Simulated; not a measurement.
## EuMg2Bi2: the effect of strain


```
CELL_PARAMETERS angstrom
4.77160 0.00000 0.00000
-2.38580 4.13233 0.00000
0.00000 0.00000 7.52304
ATOMIC_POSITIONS crystal
Bi 0.33333 0.66667 0.75008
Bi 0.66667 0.33333 0.24992
Eu 0.00000 0.00000 0.00000
Mg 0.33333 0.66667 0.37240
Mg 0.66667 0.33333 0.62760
```

Alike in all runs:

| Item | Value |
| --- | --- |
| Program | unnamed code |
| Task | relaxation of the atoms |
| Functional | PBEsol |
| Potentials or basis | built-in PAW |
| Cutoff | 420 eV (not typed: the program's choice for these potentials) |
| k mesh | 6 × 6 × 3 |
| Occupations | fermi-dirac, width 0.05 eV |
| Spin | collinear spin, ferromagnetic start |
| Starting moments | [0.0, 0.0, 7.0, 0.0, 0.0] μB |
| Kind of strain | uniaxial |

Each run relaxes the cell or the atoms first.

```tsv
strain	pressure (GPa)
-0.04	?
-0.02	0.0
-0.01	-0.4
0	-0.7
0.01	-1.0
0.02	-1.3
0.04	-1.8
```

**Question.** What does the run with strain -0.04 give?

**Answer.** Pressure 0.7 GPa.

Worked out: A straight line through the other rows of the pressure, of slope -29.7 GPa per unit of strain, extrapolates to 0.5 GPa, against the run's 0.7.

Caveats: the PAW data sets come from PBE, with cores solved anew for the run's functional, which leaves a small shift of forces and pressure; the thresholds are loose for stress.

Run times: 7 timed runs behind this (PBEsol relaxation; inputs of 5 atoms) needed 26 to 33 s of wall time each (median 30 s), on 2 threads of Arm Neoverse V2. Launch command: `dft run input.yaml --threads 2 --pin off --max-ram 5632MiB --backend cpu --events-out ev --progress --plain --runs-dir out`. The hosts were shared, and the program was a development build.
